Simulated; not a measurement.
# LuH2: convergence with the k mesh

Aim: hold LuH2 and all else fixed and vary the k mesh, to see how far energy and properties move.

Computed with an electronic-structure code (DFT PBE, with the methods named in each step, unless a step's input says otherwise).

## Step 1: The structure to begin with

Symmetry: Fm-3m, No. 225, cubic system. Conventional cell: a = 4.989 Å, b = 4.989 Å, c = 4.989 Å, α = 90.00°, β = 90.00°, γ = 90.00°. Around Lu (site symmetry m-3m) lie 8 H at 2.16 Å. H (site symmetry -43m) is surrounded by 4 Lu at 2.16 Å.

As a file:

```cif
data_structure
_symmetry_space_group_name_H-M 'P 1'
_symmetry_Int_Tables_number 1
_cell_length_a 3.5279
_cell_length_b 3.5279
_cell_length_c 3.5279
_cell_angle_alpha 60.000
_cell_angle_beta 60.000
_cell_angle_gamma 60.000
_cell_volume 31.05
loop_
_atom_site_label
_atom_site_type_symbol
_atom_site_fract_x
_atom_site_fract_y
_atom_site_fract_z
_atom_site_occupancy
Lu1 Lu 0.00000 0.00000 0.00000 1
H1 H 0.25000 0.25000 0.25000 1
H2 H 0.75000 0.75000 0.75000 1
```

The cell is one relaxed in the Materials Project, used as it stands.

Atoms are numbered in the order of the input: Lu1, H2, H3.

## Step 2: With k mesh [3, 3, 3]

input.yaml

```yaml
crystal:
  lattice:
    - [0.0, 2.4945972335, 2.4945972335]
    - [2.4945972335, 0.0, 2.4945972335]
    - [2.4945972335, 2.4945972335, 0.0]
  atoms:
    - { symbol: Lu, position: [0.0, 0.0, 0.0] }
    - { symbol: H, position: [0.25, 0.25, 0.25] }
    - { symbol: H, position: [0.75, 0.75, 0.75] }
kpoints:
  mp_grid: { grid: [3, 3, 3] }
scf:
  occupations: { method: fermi_dirac, width: 0.05 }
hamiltonian:
  xc: pbe
  pseudopotentials: { kind: all_electron, lapw: { basis_error: 0.0005 } }
output:
  forces: true
  stress: true
  eigenvalues: true
```

On the command line:

```
> dft run input.yaml --threads 1 --pin off --max-ram 4096MiB --backend cpu --events-out ev --progress --plain --runs-dir out
```

The program printed, cut to the lines that bear on the results:

```text
LAPW: plane waves up to 8.703 Å⁻¹, error target 5.0e-4 eV per atom; small_component_spin mean_spin; H in spheres of 0.710 Å, 1 of its electrons in bands, Dirac shells []; Lu in spheres of 1.451 Å, 41 of its electrons in bands, Dirac shells []
[...]
Pseudopotentials: kind: all_electron
Pseudopotential: Lu, LAPW, valence charge 41, Koelling and Harmon's equation, gaussian nucleus
Pseudopotential: H, LAPW, valence charge 1, Koelling and Harmon's equation, gaussian nucleus
Functional definition: PBE
[...]
Crystal: 3 atoms, lattice volume = 31.048 Å³
Basis set: ecut = 288.6072531948338 eV, 331 PW (Γ), exchange–correlation at level 2
Bands: 26, of which v1, the nominal top of the filled ones, is band 22 counted from 1 (21 counted from 0)
Symmetry: 48 space group operations
Space group: Fm-3m (ITA 225), of the structure as read, at distance tolerance 3.1e-5 Å
k-points: 4 of 27
[...]
SCF iter   1: F=—  HF=-396277.458760 eV  |F-HF|=—  |Δ(HF+E_count)|=         —  Δρ=6.36e-2  dr2=1.27e0  ethr=2.96e-3  ⟨swp⟩=2.0  Hψ=657  notcnv=0
[...]
the basis was enlarged: its passes take 301.7 KiB over the memory plan, 1 of 1 planned eigensolver slots
[...]
SCF iter   8: F=-396276.707815 eV  HF=-396276.707815 eV  |F-HF|=2.21e-9  |Δ(HF+E_count)|=   1.13e-7  Δρ=1.59e-6  dr2=7.66e-10  ethr=1.06e-10  ⟨swp⟩=3.0  Hψ=325  notcnv=0
[...]
SCF converged after 8 iterations
Free energy (F): -396276.707815 eV
[...]
E sigma→0 (E₀):  -396276.701310 eV
Entropy (-TS):   -0.013010 eV (-4.337 meV/atom)
Fermi energy:    14.501363 eV
[...]
--- Forces (eV/Å), atoms counted from 1 ---
  atom   1  Lu     0.00000000    -0.00000000    -0.00000000
  atom   2  H      0.00000000    -0.00000000    -0.00000000
  atom   3  H     -0.00000000    -0.00000000     0.00000000
[...]
--- Stress (GPa, compression-positive) ---
        2.616836       0.000000       0.000000
        0.000000       2.616836       0.000000
        0.000000       0.000000       2.616836
  P = ⅓ Tr σ = 2.6168 GPa (26.168 kbar)
--- Band table (eV) ---
  k-point 0: bands = ["-338.0166", "-338.0166", "-338.0166", "-172.0015", "-172.0015", "-172.0015", "-171.9990", "-171.9990", "-41.2489", "-11.7692", "-11.7692", "-11.7692", "5.4475", "9.6269", "9.9630", "9.9630", "9.9630", "10.0370", "10.0370", "10.0370", "14.3124", "16.3077", "16.3077", [...]
[...]
```

It took 2.1 s on 1 thread of Arm Neoverse V2, shared host; peak memory 0.24 GiB.

In short: pressure 2.62 GPa; no gap.

## Step 3: With k mesh [3, 3, 3], PAW files

Edit input.yaml of step 2 so:

```diff
@@ -15,3 +15,3 @@
   xc: pbe
-  pseudopotentials: { kind: all_electron, lapw: { basis_error: 0.0005 } }
+  pseudopotentials: { kind: paw }
 output:
@@ -20 +20,2 @@
   eigenvalues: true
+  efg: { contact_densities: true }
```

On the command line:

```
> dft run input.yaml --threads 1 --pin off --max-ram 4096MiB --backend cpu --events-out ev --progress --plain --runs-dir out
```

The program printed, cut to the lines that bear on the results:

```text
Lu: output.efg is read without spin–orbit coupling, which moves field gradients at and beside such atoms by some per cent and up to a factor of two; PAW files take it under magnetization.noncollinear and magnetization.spin_orbit
[...]
Pseudopotentials: kind: paw
Pseudopotential: Lu, paw, valence charge 25, recommended cutoff 420 eV (normal)
Pseudopotential: H, paw, valence charge 1, recommended cutoff 420 eV (normal)
Functional definition: PBE
[...]
Crystal: 3 atoms, lattice volume = 31.048 Å³
Basis set: ecut = 420 eV, 609 PW (Γ), exchange–correlation on 48×48×48 points (8 copies of the dense FFT grid, shifted against one another)
Bands: 18, of which v1, the nominal top of the filled ones, is band 14 counted from 1 (13 counted from 0)
Symmetry: 48 space group operations
Space group: Fm-3m (ITA 225), of the structure as read, at distance tolerance 3.1e-5 Å
k-points: 4 of 27
[...]
--- Stress (GPa, compression-positive) ---
        2.632982       0.000000       0.000000
        0.000000       2.632982       0.000000
        0.000000       0.000000       2.632982
  P = ⅓ Tr σ = 2.6330 GPa (26.330 kbar)
--- PAW observables at the nuclei: V_zz in 10²¹ V/m², potentials from the cell's mean, atoms counted from 1 ---
  atom   1  Lu V_zz =    -0.000000   η = 0.0000   by run symmetry: forbidden
            electrostatic potential = -13869.091859 V   contact ρ = 6964830.264454 e/Å³
  atom   2  H  V_zz =    +0.000000   η = 0.0000   by run symmetry: forbidden
            electrostatic potential = -48.854315 V   contact ρ = 2.971100 e/Å³
  atom   3  H  V_zz =    -0.000000   η = 0.0000   by run symmetry: forbidden
            electrostatic potential = -48.854315 V   contact ρ = 2.971100 e/Å³
--- Band table (eV) ---
  k-point 0: bands = ["-42.4386", "-12.9595", "-12.9595", "-12.9595", "4.2522", "8.4393", "8.7762", "8.7762", "8.7762", "8.8501", "8.8501", "8.8501", "13.1191", "15.1134", "15.1134", "15.1134", "18.0000", "18.0000"]
[...]
```

Wall time 1.9 s (1 thread of Arm Neoverse V2, shared host); peak memory 0.32 GiB.

In short: pressure 2.63 GPa; no gap.

## Step 4: With k mesh [6, 6, 6]

Edit input.yaml of step 3 so:

```diff
@@ -10,3 +10,3 @@
 kpoints:
-  mp_grid: { grid: [3, 3, 3] }
+  mp_grid: { grid: [6, 6, 6] }
 scf:
@@ -15,3 +15,3 @@
   xc: pbe
-  pseudopotentials: { kind: paw }
+  pseudopotentials: { kind: all_electron, lapw: { basis_error: 0.0005 } }
 output:
@@ -20,2 +20 @@
   eigenvalues: true
-  efg: { contact_densities: true }
```

On the command line:

```
> dft run input.yaml --threads 1 --pin off --max-ram 4096MiB --backend cpu --events-out ev --progress --plain --runs-dir out
```

The program printed, cut to the lines that bear on the results:

```text
LAPW: plane waves up to 8.703 Å⁻¹, error target 5.0e-4 eV per atom; small_component_spin mean_spin; H in spheres of 0.710 Å, 1 of its electrons in bands, Dirac shells []; Lu in spheres of 1.451 Å, 41 of its electrons in bands, Dirac shells []
[...]
Pseudopotentials: kind: all_electron
Pseudopotential: Lu, LAPW, valence charge 41, Koelling and Harmon's equation, gaussian nucleus
Pseudopotential: H, LAPW, valence charge 1, Koelling and Harmon's equation, gaussian nucleus
Functional definition: PBE
[...]
Crystal: 3 atoms, lattice volume = 31.048 Å³
Basis set: ecut = 288.6072531948338 eV, 331 PW (Γ), exchange–correlation at level 2
Bands: 26, of which v1, the nominal top of the filled ones, is band 22 counted from 1 (21 counted from 0)
Symmetry: 48 space group operations
Space group: Fm-3m (ITA 225), of the structure as read, at distance tolerance 3.1e-5 Å
k-points: 16 of 216
[...]
the basis was enlarged: its passes take 301.7 KiB over the memory plan, 1 of 1 planned eigensolver slots
[...]
SCF iter   8: F=-396276.774285 eV  HF=-396276.774285 eV  |F-HF|=1.80e-9  |Δ(HF+E_count)|=   9.69e-8  Δρ=1.04e-6  dr2=2.61e-10  ethr=6.61e-11  ⟨swp⟩=3.0  Hψ=1309  notcnv=0
[...]
SCF converged after 8 iterations
Free energy (F): -396276.774285 eV
[...]
E sigma→0 (E₀):  -396276.772128 eV
Entropy (-TS):   -0.004314 eV (-1.438 meV/atom)
Fermi energy:    15.039568 eV
[...]
--- Forces (eV/Å), atoms counted from 1 ---
  atom   1  Lu    -0.00000000     0.00000000     0.00000000
  atom   2  H     -0.00000000    -0.00000000    -0.00000000
  atom   3  H      0.00000000     0.00000000     0.00000000
[...]
--- Stress (GPa, compression-positive) ---
        1.721140       0.000000      -0.000000
        0.000000       1.721140       0.000000
       -0.000000       0.000000       1.721140
  P = ⅓ Tr σ = 1.7211 GPa (17.211 kbar)
--- Band table (eV; the first three rows and the last of 16) ---
[... band rows left out ...]
[...]
```

Wall time 4.5 s (1 thread of Arm Neoverse V2, shared host); peak memory 0.27 GiB.

Result: pressure 1.72 GPa; no gap.

## Step 5: With k mesh [6, 6, 6], PAW files

Edit input.yaml of step 4 so:

```diff
@@ -15,3 +15,3 @@
   xc: pbe
-  pseudopotentials: { kind: all_electron, lapw: { basis_error: 0.0005 } }
+  pseudopotentials: { kind: paw }
 output:
@@ -20 +20,6 @@
   eigenvalues: true
+  efg: { contact_densities: true }
+  write_density: true
+  write_potential: true
+  elf: true
+  volumetric_format: npy
```

On the command line:

```
> dft run input.yaml --threads 1 --pin off --max-ram 4096MiB --backend cpu --events-out ev --progress --plain --runs-dir out
```

The program printed, cut to the lines that bear on the results:

```text
Lu: output.efg is read without spin–orbit coupling, which moves field gradients at and beside such atoms by some per cent and up to a factor of two; PAW files take it under magnetization.noncollinear and magnetization.spin_orbit
[...]
Pseudopotentials: kind: paw
Pseudopotential: Lu, paw, valence charge 25, recommended cutoff 420 eV (normal)
Pseudopotential: H, paw, valence charge 1, recommended cutoff 420 eV (normal)
Functional definition: PBE
[...]
Crystal: 3 atoms, lattice volume = 31.048 Å³
Basis set: ecut = 420 eV, 609 PW (Γ), exchange–correlation on 48×48×48 points (8 copies of the dense FFT grid, shifted against one another)
Bands: 18, of which v1, the nominal top of the filled ones, is band 14 counted from 1 (13 counted from 0)
Symmetry: 48 space group operations
Space group: Fm-3m (ITA 225), of the structure as read, at distance tolerance 3.1e-5 Å
k-points: 16 of 216
[...]
--- Stress (GPa, compression-positive) ---
        1.738865       0.000000      -0.000000
        0.000000       1.738865       0.000000
        0.000000      -0.000000       1.738865
  P = ⅓ Tr σ = 1.7389 GPa (17.389 kbar)
--- PAW observables at the nuclei: V_zz in 10²¹ V/m², potentials from the cell's mean, atoms counted from 1 ---
  atom   1  Lu V_zz =    -0.000000   η = 0.0000   by run symmetry: forbidden
            electrostatic potential = -13869.122894 V   contact ρ = 6964832.615869 e/Å³
  atom   2  H  V_zz =    -0.000000   η = 0.0000   by run symmetry: forbidden
            electrostatic potential = -48.869814 V   contact ρ = 2.970743 e/Å³
  atom   3  H  V_zz =    -0.000000   η = 0.0000   by run symmetry: forbidden
            electrostatic potential = -48.869814 V   contact ρ = 2.970743 e/Å³
--- Band table (eV; the first three rows and the last of 16) ---
  k-point 0: bands = ["-42.3926", "-12.9168", "-12.9168", "-12.9168", "4.2597", "8.4774", "8.8170", "8.8170", "8.8170", "8.8912", "8.8912", "8.8912", "13.1339", "15.1336", "15.1336", "15.1336", "18.0223", "18.0223"]
[...]
```

Run time: 2.5 s. Hardware: 1 thread of Arm Neoverse V2, shared host; peak memory 0.34 GiB.

In short: pressure 1.74 GPa; no gap.

[end of part 1 of 2]
